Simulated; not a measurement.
# CaNiGeH: a trial structure relaxed

Where does CaNiGeH go from the start given, structure reported for this formula (P4/nmm, No. 129)?

Computed with an electronic-structure code (DFT PBE, scalar-relativistic, plane waves, PAW, unless a step's input says otherwise).

1 further run of the same task is left out (for a known fault of the program).

## (1) The system as given

Symmetry: P4/nmm, No. 129, tetragonal system. Conventional cell: a = 3.999 Å, b = 3.999 Å, c = 7.760 Å, α = 90.00°, β = 90.00°, γ = 90.00°. Around Ca (site symmetry 4mm) lie 4 H at 2.33 Å. Around Ni (site symmetry -4m2) lie 4 Ge at 2.33 Å. Ge (site symmetry 4mm) has 4 Ni at 2.33 Å in its first shell of neighbours. H (site symmetry -4m2) has 4 Ca at 2.33 Å in its first shell of neighbours.

Coordinates:

```cif
data_structure
_symmetry_space_group_name_H-M 'P 1'
_symmetry_Int_Tables_number 1
_cell_length_a 3.9995
_cell_length_b 3.9995
_cell_length_c 7.7597
_cell_angle_alpha 90.000
_cell_angle_beta 90.000
_cell_angle_gamma 90.000
_cell_volume 124.12
loop_
_atom_site_label
_atom_site_type_symbol
_atom_site_fract_x
_atom_site_fract_y
_atom_site_fract_z
_atom_site_occupancy
Ca1 Ca 0.50000 0.00000 0.15473 1
Ca2 Ca 0.00000 0.50000 0.84527 1
Ni1 Ni 0.00000 0.00000 0.50000 1
Ni2 Ni 0.50000 0.50000 0.50000 1
Ge1 Ge 0.50000 0.00000 0.65441 1
Ge2 Ge 0.00000 0.50000 0.34559 1
H1 H 0.00000 0.00000 0.00000 1
H2 H 0.50000 0.50000 0.00000 1
```

## (2) Quick check of gap, pressure and forces

The input, input.yaml:

```yaml
crystal:
  lattice:
    - [3.9995, 0.0, 0.0]
    - [0.0, 3.9995, 0.0]
    - [0.0, 0.0, 7.75966]
  atoms:
    - { symbol: Ca, position: [0.5, 0.0, 0.15473] }
    - { symbol: Ca, position: [0.0, 0.5, 0.84527] }
    - { symbol: Ni, position: [0.0, 0.0, 0.5], spin: 2.0 }
    - { symbol: Ni, position: [0.5, 0.5, 0.5], spin: 2.0 }
    - { symbol: Ge, position: [0.5, 0.0, 0.65441] }
    - { symbol: Ge, position: [0.0, 0.5, 0.34559] }
    - { symbol: H, position: [0.0, 0.0, 0.0] }
    - { symbol: H, position: [0.5, 0.5, 0.0] }
basis:
  ecutwfc: 420
kpoints:
  mp_grid: { grid: [4, 4, 4] }
hamiltonian:
  xc: pbe
scf:
  occupations: { method: gaussian, width: 0.1 }
  lower_state_search: "off"
output:
  forces: true
  stress: true
  eigenvalues: true
  populations: true
magnetization:
  spin_polarized: true
```

Launch:

```sh
dft run input.yaml --threads 1 --pin off --max-ram 2560MiB --backend cpu --events-out ev --progress --plain --runs-dir out
```

Output (excerpt; [...] marks lines left out):

```text
[...]
SCF converged after 18 iterations
Magnetization: 0.0000 μB (43.0000 up, 43.0000 down)
Absolute magnetization: 0.0000 μB (∫|ρ↑−ρ↓|, with the PAW one-centre terms)
Spin contamination: 0.0000 ħ² per cell (⟨S²⟩ above its minimum at these occupations)
[...]
Free energy (F): -23939.059272 eV
[...]
E sigma→0 (E₀):  -23939.053709 eV
Entropy (-TS):   -0.011125 eV (-1.391 meV/atom)
Fermi energy:    9.776452 eV
[...]
--- Forces (eV/Å), atoms counted from 1 ---
  atom   1  Ca     0.00000000     0.00000000    -0.12167645
  atom   2  Ca     0.00000000     0.00000000     0.12167645
  atom   3  Ni     0.00000000     0.00000000    -0.00000000
[...]
  atom   7  H      0.00000000     0.00000000     0.00000000
  atom   8  H      0.00000000     0.00000000     0.00000000
[...]
--- Stress (GPa, compression-positive) ---
        0.829625       0.000000       0.000000
        0.000000       0.829625       0.000000
        0.000000       0.000000       1.129424
  P = ⅓ Tr σ = 0.9296 GPa (9.296 kbar)
--- Band table (eV; the first three rows and the last of 36) ---
[...]
--- Löwdin populations: 8 sites ---
  site symbol       q [e]    m [muB]
     0     Ca      8.4215     0.0000
     1     Ca      8.4215     0.0000
     2     Ni     17.5465     0.0000
     3     Ni     17.5465     0.0000
     4     Ge     14.9325     0.0000
     5     Ge     14.9325     0.0000
     6      H      1.6272    -0.0000
     7      H      1.6272    -0.0000
  spilling = 0.010984 (of n_electrons = 86.000000)
```

It took 38 s on 1 thread of Arm Neoverse V1, shared host; peak memory 0.5 GiB.

Site by site:

```
atom  Löwdin electrons
 Ca1              8.42
 Ca2              8.42
 Ni3             17.55
 Ni4             17.55
 Ge5             14.93
 Ge6             14.93
  H7              1.63
  H8              1.63
```

The Löwdin counts miss 0.94 of the 86 electrons, which the atomic orbitals do not span, so they are no charges.

Read-out: pressure 0.9 GPa, largest force 0.56 eV/Å, gap on this mesh none (metal). Stress or forces are large, so a loose relaxation on a coarse mesh comes first.

(Continued in part 2 of 3.)
